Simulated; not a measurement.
**AlGeH₂ (quartet): correlated methods under varied settings at a displaced geometry (v2)**

Aim: run AlGeH₂ (quartet) at one geometry under a spread of methods and options, and see what each costs and gives.

Computed with an electronic-structure code, Gaussian basis. Level: the settings change from run to run.

23 further runs of the same task are left out: 2 for a known fault of the program, 9 that didn't finish, 12 set aside as unsound or not needed.

### Step 1. The geometry

The geometry is a PBE0/def2-TZVP stationary point (not a proven minimum) with its atoms shifted at random (size 0.100 Å). No spin-orbit coupling is included. The filled d shell of Ge may be among the frozen orbitals whatever the setting's name suggests; the logs give the count.

4 atoms, charge 0, spin multiplicity 4.

Atoms are counted from 1 here; the program's logs count them from 0.

Bond lengths: Ge1–Al2 2.585 Å, Ge1–H3 1.698 Å, Al2–H3 1.794 Å, Al2–H4 1.707 Å. Angles: Al2–Ge1–H3 43.7°, Ge1–Al2–H3 40.8°, Ge1–Al2–H4 101.0°, H3–Al2–H4 141.5°, Ge1–H3–Al2 95.5°.

### Step 2. BCCD/cc-pVDZ

in.yaml reads:

```yaml
crystal:
  periodic: [false, false, false]
  atoms:
    - {symbol: Ge, position_ang: [0.044695, -0.030625, 0.725313]}
    - {symbol: Al, position_ang: [-0.120179, 0.095582, -1.851482]}
    - {symbol: H, position_ang: [-0.043559, 1.200616, -0.440291]}
    - {symbol: H, position_ang: [0.039550, -1.552165, -2.269106]}
basis:
  gaussian: {orbitals: cc-pVDZ, point_charges: [{charge: 1.00, position_ang: [4.079, 0.828, -0.265]}]}
magnetization: {spin_polarized: false, initial_magnetization: 3}
hamiltonian: {xc: {name: B3LYP}, pseudopotentials: {relativity: scalar}}
correlation: {method: bccd, electrons: outside_noble_gas}
scf: {lower_state_search: light}
```

Launch:

```console
$ dft run in.yaml --threads 1 --pin off --events-out ev --progress --plain --max-ram 2393MiB
```

Standard output, shortened:

```text
Functional definition: B3LYP
  name "B3LYP"
  cite "Stephens, Devlin, Chabalowski & Frisch, J. Phys. Chem. 98, 11623 (1994) doi:10.1021/j100096a001"
  cite "Becke, Phys. Rev. A 38, 3098 (1988) doi:10.1103/PhysRevA.38.3098"
  cite "Lee, Yang & Parr, Phys. Rev. B 37, 785 (1988) doi:10.1103/PhysRevB.37.785"
  cite "Vosko, Wilk & Nusair, Can. J. Phys. 58, 1200 (1980) doi:10.1139/p80-159"
[...]
596 factors; integrals over basis functions are off by at most 1.3e-3 eV
[...]
mean field -63622.07437743 eV, -2338.0681087798 hartree, gradient 3.3e-6 eV, S^2 3.750000; 0 other end points of the search recorded, 0 dependent functions left out
[...]
19 core orbitals not correlated: weight in the atoms' cores, before any rotation towards them, 0.999 or more for the frozen orbitals, at most 0.000 for the correlated occupied ones
reference -63560.72695060 eV, -2335.8136324266 hartree; 6, 3 occupied and 30, 33 virtual orbitals, 596 factors
second order -3.55058209 eV of doubles, -0.28983589 eV of singles
cycle   1  -4.35882568 eV  change   -5.2e-1 eV  update   6.6e-2
[...]
cycle  12  -4.56408127 eV  change    1.6e-7 eV  update   5.9e-6
Total energy: -63565.29103187 eV, -2335.9813593196 hartree
Relativity: scalar
```

It took 3.8 s on 1 thread of Arm Neoverse V1, shared host.

From the report: correlation -4.5641 eV; largest double amplitude 0.05.

### Step 3. CCSD(T) on UHF/cc-pVDZ

in.yaml reads:

```yaml
crystal:
  periodic: [false, false, false]
  atoms:
    - {symbol: Ge, position_ang: [0.044695, -0.030625, 0.725313]}
    - {symbol: Al, position_ang: [-0.120179, 0.095582, -1.851482]}
    - {symbol: H, position_ang: [-0.043559, 1.200616, -0.440291]}
    - {symbol: H, position_ang: [0.039550, -1.552165, -2.269106]}
basis:
  gaussian: {orbitals: cc-pVDZ}
magnetization: {spin_polarized: true, initial_magnetization: 3}
correlation: {method: ccsd_t, electrons: valence}
scf: {lower_state_search: off}
```

The command is unchanged.

Standard output, shortened:

```text
Functional definition: HF
  name "HF"
  cite "Fock, Z. Phys. 61, 126 (1930) doi:10.1007/BF01340294"
  parent pbe
[...]
596 factors; integrals over basis functions are off by at most 1.3e-3 eV
[...]
mean field -63084.80659370 eV, -2318.3238819009 hartree, gradient 5.8e-6 eV, S^2 3.781143; 0 other end points of the search recorded, 0 dependent functions left out
14 core orbitals not correlated: weight in the atoms' cores, before any rotation towards them, 1.000 or more for the frozen orbitals, at most 0.000 for the correlated occupied ones
reference -63084.80659370 eV, -2318.3238819009 hartree; 11, 8 occupied and 30, 33 virtual orbitals, 596 factors
second order -3.64206069 eV of doubles, -0.00000000 eV of singles
cycle   1  -4.23422799 eV  change   -5.9e-1 eV  update   8.0e-2
[...]
cycle  11  -4.55399768 eV  change   -2.6e-6 eV  update   2.2e-5
perturbative correction -0.16710951 eV, -0.0061411613 hartree
Total energy: -63089.52770089 eV, -2318.4973793900 hartree
Checks for a lower state left out: stability, starts, cluster_reference, orbital_swaps, neighbouring_geometries, increment
```

Run time: 2.3 s. Hardware: 1 thread of Arm Neoverse V1, shared host.

From the report: ⟨S²⟩ of the determinant 3.781 (pure quartet: 3.75); correlation -4.7211 eV; T1 0.021; largest double amplitude 0.04.

### Step 4. CCSD(T) on UHF/cc-pVDZ

Changes to in.yaml since step 3:

```diff
@@ -11,2 +11,2 @@
 correlation: {method: ccsd_t, electrons: valence}
-scf: {lower_state_search: off}
+output: {forces: true}
```

Launched as before.

Standard output, shortened:

```text
Functional definition: HF
  name "HF"
  cite "Fock, Z. Phys. 61, 126 (1930) doi:10.1007/BF01340294"
  parent pbe
[...]
596 factors; integrals over basis functions are off by at most 1.3e-3 eV
[...]
mean field -63084.80659370 eV, -2318.3238819009 hartree, gradient 5.8e-6 eV, S^2 3.781143; 1 other end points of the search recorded, 0 dependent functions left out
determinant -63084.80659370 eV, -2318.3238819009 hartree, with singles and doubles -63089.36079035 eV, -2318.4912455408 hartree
determinant -63082.26517382 eV, -2318.2304864427 hartree, with singles and doubles -63086.74302676 eV, -2318.3950445030 hartree
14 core orbitals not correlated: weight in the atoms' cores, before any rotation towards them, 1.000 or more for the frozen orbitals, at most 0.000 for the correlated occupied ones
reference -63084.80659370 eV, -2318.3238819009 hartree; 11, 8 occupied and 30, 33 virtual orbitals, 596 factors
second order -3.64206069 eV of doubles, -0.00000000 eV of singles
cycle   1  -4.55384860 eV  change    3.5e-4 eV  update   1.2e-3
[...]
cycle  10  -4.55399538 eV  change   -1.3e-6 eV  update   9.6e-7
perturbative correction -0.16710942 eV, -0.0061411579 hartree
[...]
Total energy: -63089.52769851 eV, -2318.4973793023 hartree
Atom 0 at     0.044695    -0.030625     0.725313 Å, force     0.017680    -0.125857     0.402909 eV/Å
Atom 1 at    -0.120179     0.095582    -1.851482 Å, force     0.037140    -0.836383    -0.506820 eV/Å
Atom 2 at    -0.043559     1.200616    -0.440291 Å, force     0.009385     0.228763    -0.031142 eV/Å
Atom 3 at     0.039550    -1.552165    -2.269106 Å, force    -0.064206     0.733477     0.135053 eV/Å
Dipole moment:    -0.015420     0.137065    -0.091733 e Å
```

It took 11 s on 1 thread of Arm Neoverse V1, shared host.

From the report: ⟨S²⟩ of the determinant 3.781 (pure quartet: 3.75); correlation -4.7211 eV; T1 0.021; largest double amplitude 0.04.

### Step 5. CCSD/def2-mTZVP

Changes to in.yaml since step 4:

```diff
@@ -8,5 +8,6 @@
 basis:
-  gaussian: {orbitals: cc-pVDZ}
-magnetization: {spin_polarized: true, initial_magnetization: 3}
-correlation: {method: ccsd_t, electrons: valence}
+  gaussian: {orbitals: def2-mTZVP}
+magnetization: {spin_polarized: false, initial_magnetization: 3}
+hamiltonian: {xc: {name: B3LYP}}
+correlation: {method: ccsd, electrons: outside_noble_gas, diis_vectors: 4}
 output: {forces: true}
```

Same command.

Standard output, shortened:

```text
Functional definition: B3LYP
  name "B3LYP"
  cite "Stephens, Devlin, Chabalowski & Frisch, J. Phys. Chem. 98, 11623 (1994) doi:10.1021/j100096a001"
  cite "Becke, Phys. Rev. A 38, 3098 (1988) doi:10.1103/PhysRevA.38.3098"
  cite "Lee, Yang & Parr, Phys. Rev. B 37, 785 (1988) doi:10.1103/PhysRevB.37.785"
  cite "Vosko, Wilk & Nusair, Can. J. Phys. 58, 1200 (1980) doi:10.1139/p80-159"
[...]
604 factors; integrals over basis functions are off by at most 7.3e-4 eV
[...]
mean field -63146.25357630 eV, -2320.5820168609 hartree, gradient 2.8e-6 eV, S^2 3.750000; 0 other end points of the search recorded, 0 dependent functions left out
[...]
19 core orbitals not correlated: weight in the atoms' cores, before any rotation towards them, 0.999 or more for the frozen orbitals, at most 0.000 for the correlated occupied ones
reference -63084.59122055 eV, -2318.3159670834 hartree; 6, 3 occupied and 39, 42 virtual orbitals, 604 factors
second order -3.10745053 eV of doubles, -0.34348881 eV of singles
cycle   1  -3.85860761 eV  change   -4.1e-1 eV  update   6.6e-2
[...]
cycle  14  -4.07170944 eV  change   -7.2e-7 eV  update   1.3e-6
[...]
Total energy: -63088.66292999 eV, -2318.4655996453 hartree
Atom 0 at     0.044695    -0.030625     0.725313 Å, force     0.013611    -0.207012     0.376214 eV/Å
Atom 1 at    -0.120179     0.095582    -1.851482 Å, force     0.029296    -0.755513    -0.356155 eV/Å
Atom 2 at    -0.043559     1.200616    -0.440291 Å, force     0.009740     0.286611    -0.144150 eV/Å
Atom 3 at     0.039550    -1.552165    -2.269106 Å, force    -0.052647     0.675915     0.124091 eV/Å
Dipole moment:    -0.020020     0.147618    -0.169886 e Å
```

Run time: 9 s. Hardware: 1 thread of Arm Neoverse V1, shared host.

From the report: correlation -4.0717 eV; T1 0.026; largest double amplitude 0.04. The orbitals are Kohn-Sham ones, so correlation energy and T1 don't compare with those on Hartree-Fock orbitals.

### Step 6. CCSD on ROHF/6-31G

Changes to in.yaml since step 5:

```diff
@@ -8,6 +8,6 @@
 basis:
-  gaussian: {orbitals: def2-mTZVP}
+  gaussian: {orbitals: 6-31G}
 magnetization: {spin_polarized: false, initial_magnetization: 3}
-hamiltonian: {xc: {name: B3LYP}}
-correlation: {method: ccsd, electrons: outside_noble_gas, diis_vectors: 4}
+hamiltonian: {pseudopotentials: {relativity: none}}
+correlation: {method: ccsd, electrons: all}
 output: {forces: true}
```

Same command.

Standard output, shortened:

```text
Functional definition: HF
  name "HF"
  cite "Fock, Z. Phys. 61, 126 (1930) doi:10.1007/BF01340294"
  parent pbe
[...]
452 factors; integrals over basis functions are off by at most 4.0e-4 eV
[...]
mean field -63075.11845211 eV, -2317.9678492644 hartree, gradient 4.8e-6 eV, S^2 3.750000; 1 other end points of the search recorded, 0 dependent functions left out
determinant -63075.11845211 eV, -2317.9678492644 hartree, with singles and doubles -63082.85141423 eV, -2318.2520303804 hartree
determinant -63072.67653725 eV, -2317.8781105484 hartree, with singles and doubles -63080.47180307 eV, -2318.1645812834 hartree
reference -63075.11845211 eV, -2317.9678492644 hartree; 25, 22 occupied and 21, 24 virtual orbitals, 452 factors
second order -7.57321422 eV of doubles, -0.05527663 eV of singles
cycle   1  -7.73003553 eV  change    2.9e-3 eV  update   1.5e-3
[...]
cycle  11  -7.73055947 eV  change   -1.4e-6 eV  update   5.4e-7
[...]
Total energy: -63082.84901159 eV, -2318.2519420851 hartree
Atom 0 at     0.044695    -0.030625     0.725313 Å, force     0.062750    -0.422510     1.108849 eV/Å
Atom 1 at    -0.120179     0.095582    -1.851482 Å, force    -0.057012    -0.535981    -1.062954 eV/Å
Atom 2 at    -0.043559     1.200616    -0.440291 Å, force     0.010741     0.629707    -0.099198 eV/Å
Atom 3 at     0.039550    -1.552165    -2.269106 Å, force    -0.016479     0.328783     0.053303 eV/Å
Dipole moment:    -0.013503     0.129502    -0.123565 e Å
```

Run time: 20 s. Hardware: 1 thread of Arm Neoverse V1, shared host; peak memory 0.28 GiB.

From the report: correlation -7.7306 eV; T1 0.017; largest double amplitude 0.04.

### Step 7. MP2 on UHF/cc-pVDZ

in.yaml reads:

```yaml
crystal:
  periodic: [false, false, false]
  atoms:
    - {symbol: Ge, position_ang: [0.044695, -0.030625, 0.725313]}
    - {symbol: Al, position_ang: [-0.120179, 0.095582, -1.851482]}
    - {symbol: H, position_ang: [-0.043559, 1.200616, -0.440291]}
    - {symbol: H, position_ang: [0.039550, -1.552165, -2.269106]}
basis:
  gaussian: {orbitals: cc-pVDZ}
magnetization: {spin_polarized: true, initial_magnetization: 3}
correlation: {method: mp2, electrons: outside_noble_gas}
accuracy: high
```

Launched as before.

Standard output:

```text
Functional definition: HF
  name "HF"
  cite "Fock, Z. Phys. 61, 126 (1930) doi:10.1007/BF01340294"
  parent pbe
  exchange = exact_x
  correlation = 0
1161 factors; integrals over basis functions are off by at most 4.5e-9 eV
mean field evaluation 1: about -63083.8689 eV, gradient 6.6e0 eV
mean field evaluation 2: about -63083.8767 eV, gradient 6.6e0 eV
mean field evaluation 4: about -63084.7777 eV, gradient 9.2e-1 eV
mean field evaluation 8: about -63084.8067 eV, gradient 3.4e-3 eV
mean field -63084.80667499 eV, -2318.3238848882 hartree, gradient 5.8e-8 eV, S^2 3.781144; 0 other end points of the search recorded, 0 dependent functions left out
19 core orbitals not correlated: weight in the atoms' cores, before any rotation towards them, 1.000 or more for the frozen orbitals, at most 0.000 for the correlated occupied ones
reference -63084.80667499 eV, -2318.3238848882 hartree; 6, 3 occupied and 30, 33 virtual orbitals, 1161 factors
second order -3.15875769 eV of doubles, -0.00000000 eV of singles
Total energy: -63087.96543268 eV, -2318.4399670922 hartree
```

It took 1.9 s on 1 thread of Arm Neoverse V1, shared host.

From the report: ⟨S²⟩ of the determinant 3.781 (pure quartet: 3.75).

### Step 8. NEVPT2(3,9)/cc-pVDZ

Changes to in.yaml since step 7:

```diff
@@ -9,4 +9,4 @@
   gaussian: {orbitals: cc-pVDZ}
-magnetization: {spin_polarized: true, initial_magnetization: 3}
-correlation: {method: mp2, electrons: outside_noble_gas}
-accuracy: high
+magnetization: {spin_polarized: false, initial_magnetization: 3}
+correlation: {method: sc_nevpt2, electrons: outside_noble_gas, active_space: {window: {electrons: 3, orbitals: 9}, states: [{multiplicity: 4, weights: [1, 0.5, 0.5, 1]}], root: 1}}
+output: {forces: true}
```

Same command.

Standard output, shortened:

```text
Functional definition: HF
  name "HF"
  cite "Fock, Z. Phys. 61, 126 (1930) doi:10.1007/BF01340294"
  parent pbe
[...]
1081 factors; integrals over basis functions are off by at most 1.7e-7 eV
[...]
mean field -63084.63722885 eV, -2318.3176578574 hartree, gradient 1.5e-6 eV, S^2 3.750000; 0 other end points of the search recorded, 0 dependent functions left out
reference -63084.63722885 eV, -2318.3176578574 hartree; 25, 22 occupied and 30, 33 virtual orbitals, 1081 factors
state -63084.79719995 eV, -2318.3235366870 hartree
state -63082.04486017 eV, -2318.2223900655 hartree
state -63081.94909341 eV, -2318.2188707020 hartree
state -63081.75408031 eV, -2318.2117041027 hartree
state -63084.79719995 eV, -2318.3235366870 hartree; corrected -63088.06742738 eV, -2318.4437153281 hartree
state -63082.04486017 eV, -2318.2223900655 hartree; corrected -63085.45408230 eV, -2318.3476766678 hartree
state -63081.94909341 eV, -2318.2188707020 hartree; corrected -63085.27266073 eV, -2318.3410095483 hartree
state -63081.75408031 eV, -2318.2117041027 hartree; corrected -63085.08900539 eV, -2318.3342603389 hartree
[...]
Total energy: -63085.45408230 eV, -2318.3476766678 hartree
Atom 0 at     0.044695    -0.030625     0.725313 Å, force    -0.399239    -0.686163     1.554631 eV/Å
Atom 1 at    -0.120179     0.095582    -1.851482 Å, force    -0.705675    -2.772218     1.806707 eV/Å
Atom 2 at    -0.043559     1.200616    -0.440291 Å, force     0.755910     1.547971    -2.079308 eV/Å
Atom 3 at     0.039550    -1.552165    -2.269106 Å, force     0.349004     1.910410    -1.282029 eV/Å
Dipole moment:     0.270925     0.353553    -0.717180 e Å
```

It took 11 s on 1 thread of Arm Neoverse V1, shared host.

From the report: 84 determinants; active occupations (of the averaged states) 0.82, 0.82, 0.67, 0.65, 0.01, 0.01, 0.01, 0.00, 0.00.

### Step 9. BCCD(T)/6-31G*

in.yaml reads:

```yaml
crystal:
  periodic: [false, false, false]
  atoms:
    - {symbol: Ge, position_ang: [0.044695, -0.030625, 0.725313]}
    - {symbol: Al, position_ang: [-0.120179, 0.095582, -1.851482]}
    - {symbol: H, position_ang: [-0.043559, 1.200616, -0.440291]}
    - {symbol: H, position_ang: [0.039550, -1.552165, -2.269106]}
basis:
  gaussian: {orbitals: "6-31G*"}
magnetization: {spin_polarized: false, initial_magnetization: 3}
hamiltonian: {xc: {name: r2SCAN}}
correlation: {method: bccd_t, electrons: outside_noble_gas, diis_vectors: 12}
```

Same command.

Standard output, shortened:

```text
Functional definition: r2SCAN
  name "r2SCAN"
  cite "Furness, Kaplan, Ning, Perdew & Sun, J. Phys. Chem. Lett. 11, 8208 (2020) doi:10.1021/acs.jpclett.0c02405"
  cite "Furness, Kaplan, Ning, Perdew & Sun, J. Phys. Chem. Lett. 11, 9248 (2020) doi:10.1021/acs.jpclett.0c03077"
  parent r2scan
[...]
539 factors; integrals over basis functions are off by at most 9.6e-4 eV
[...]
mean field -63135.36674086 eV, -2320.1819330379 hartree, gradient 6.1e-6 eV, S^2 3.750000; 0 other end points of the search recorded, 0 dependent functions left out
19 core orbitals not correlated: weight in the atoms' cores, before any rotation towards them, 0.999 or more for the frozen orbitals, at most 0.000 for the correlated occupied ones
reference -63076.56959179 eV, -2318.0211776638 hartree; 6, 3 occupied and 33, 36 virtual orbitals, 539 factors
second order -3.09785466 eV of doubles, -0.28508866 eV of singles
cycle   1  -3.84199702 eV  change   -4.6e-1 eV  update   6.9e-2
[...]
cycle  12  -4.05536602 eV  change   -1.9e-7 eV  update   6.8e-6
perturbative correction -0.13867398 eV, -0.0050961747 hartree
Total energy: -63080.76363179 eV, -2318.1753057908 hartree
```

Run time: 6 s. Hardware: 1 thread of Arm Neoverse V1, shared host.

From the report: correlation -4.1940 eV; largest double amplitude 0.04.

### Step 10. MRCISD+Q(7,8)/STO-3G

Changes to in.yaml since step 9:

```diff
@@ -8,5 +8,5 @@
 basis:
-  gaussian: {orbitals: "6-31G*"}
+  gaussian: {orbitals: STO-3G}
 magnetization: {spin_polarized: false, initial_magnetization: 3}
-hamiltonian: {xc: {name: r2SCAN}}
-correlation: {method: bccd_t, electrons: outside_noble_gas, diis_vectors: 12}
+correlation: {method: fic_mrcisd_q, electrons: outside_noble_gas, active_space: {window: {electrons: 7, orbitals: 8}, states: [{multiplicity: 4, weights: [1, 1, 0.5, 0.5]}], root: 3}}
+scf: {lower_state_search: full}
```

Launched as before.

Standard output, shortened:

```text
Functional definition: HF
  name "HF"
  cite "Fock, Z. Phys. 61, 126 (1930) doi:10.1007/BF01340294"
  parent pbe
[...]
400 factors; integrals over basis functions are off by at most 3.5e-8 eV
[...]
mean field -62360.62854736 eV, -2291.7108295634 hartree, gradient 2.5e-6 eV, S^2 3.750000; 5 other end points of the search recorded, 0 dependent functions left out
reference -62360.62854736 eV, -2291.7108295634 hartree; 25, 22 occupied and 4, 7 virtual orbitals, 400 factors
state -62361.65264535 eV, -2291.7484644701 hartree
state -62358.20409695 eV, -2291.6217326541 hartree
state -62358.12352712 eV, -2291.6187717675 hartree
state -62357.65923615 eV, -2291.6017093890 hartree
contracted CI cycle   1: correlation 0.00000000 eV, 0.0000000000 hartree, residual 4.80e0 eV
contracted CI cycle   2: correlation -0.84752550 eV, -0.0311459876 hartree, residual 1.16e0 eV
[...]
contracted CI cycle   6: correlation -1.01393209 eV, -0.0372613170 hartree, residual 1.33e-2 eV
contracted CI cycle   7: correlation -1.01393880 eV, -0.0372615636 hartree, residual 4.61e-3 eV
contracted CI cycle   8: correlation -1.01393966 eV, -0.0372615953 hartree, residual 1.49e-3 eV
state -62357.48672950 eV, -2291.5953698864 hartree; corrected -62358.54324338 eV, -2291.6341960556 hartree
state -62361.68355713 eV, -2291.7496004573 hartree; corrected -62362.59992871 eV, -2291.7832764916 hartree
state -62358.26008472 eV, -2291.6237901667 hartree; corrected -62359.16580389 eV, -2291.6570747324 hartree
state -62357.82070891 eV, -2291.6076434036 hartree; corrected -62359.01377399 eV, -2291.6514877363 hartree
state -62357.48672950 eV, -2291.5953698864 hartree; corrected -62358.54324338 eV, -2291.6341960556 hartree
WARN: the results are in doubt because another end's mean lies 0.050 eV lower, and its corrected mean 0.004 eV higher
Total energy: -62358.54324338 eV, -2291.6341960556 hartree
In doubt: another end's mean lies 0.050 eV lower, and its corrected mean 0.004 eV higher
```

Run time: 22 s. Hardware: 1 thread of Arm Neoverse V1, shared host; peak memory 0.25 GiB.

From the report: 1,568 determinants; active occupations (of the averaged states) 1.93, 1.78, 1.09, 0.88, 0.74, 0.51, 0.04, 0.02. The program marks this result as in doubt; its last lines say why.

### Step 11. All runs side by side

Where basis and cores are those of an earlier UCCSDT(Q)/cc-pVDZ run (-63089.0799 eV), and the state is the same kind, the miss against it is given. † marks a result that the program doubts.

```csv
level,correlated,functions,energy (eV),from UCCSDT(Q) (meV),time
"BCCD/cc-pVDZ (beside a point charge, on B3LYP orbitals, relativity set)",outside noble gas,55,-63565.2910,,3.8 s
CCSD(T) on UHF/cc-pVDZ,valence,55,-63089.5277,,2.3 s
CCSD(T) on UHF/cc-pVDZ,valence,55,-63089.5277,,11 s
CCSD/def2-mTZVP (on B3LYP orbitals),outside noble gas,64,-63088.6629,,9 s
CCSD on ROHF/6-31G,all,46,-63082.8490,,20 s
MP2 on UHF/cc-pVDZ,outside noble gas,55,-63087.9654,1114.4,1.9 s
"NEVPT2(3,9)/cc-pVDZ (excited root 1 of an average)",outside noble gas,55,-63085.4541,,11 s
BCCD(T)/6-31G* (on r2SCAN orbitals),outside noble gas,58,-63080.7636,,6 s
"MRCISD+Q(7,8)/STO-3G (excited root 3 of an average) †",outside noble gas,29,-62358.5432,,22 s
```

### Step 12. Outcome

| quantity | value |
| --- | --- |
| runs | 9 |
| quickest | MP2 on UHF/cc-pVDZ, 1.9 s |
| slowest | MRCISD+Q(7,8)/STO-3G (excited root 3 of an average) †, 22 s |

**Reading.** Total energies in different bases, with other cores or another treatment of relativity can't be set against each other. MRCISD+Q(7,8)/STO-3G (excited root 3 of an average) † took 12 times as long as MP2 on UHF/cc-pVDZ; the jobs differ in more than the method.
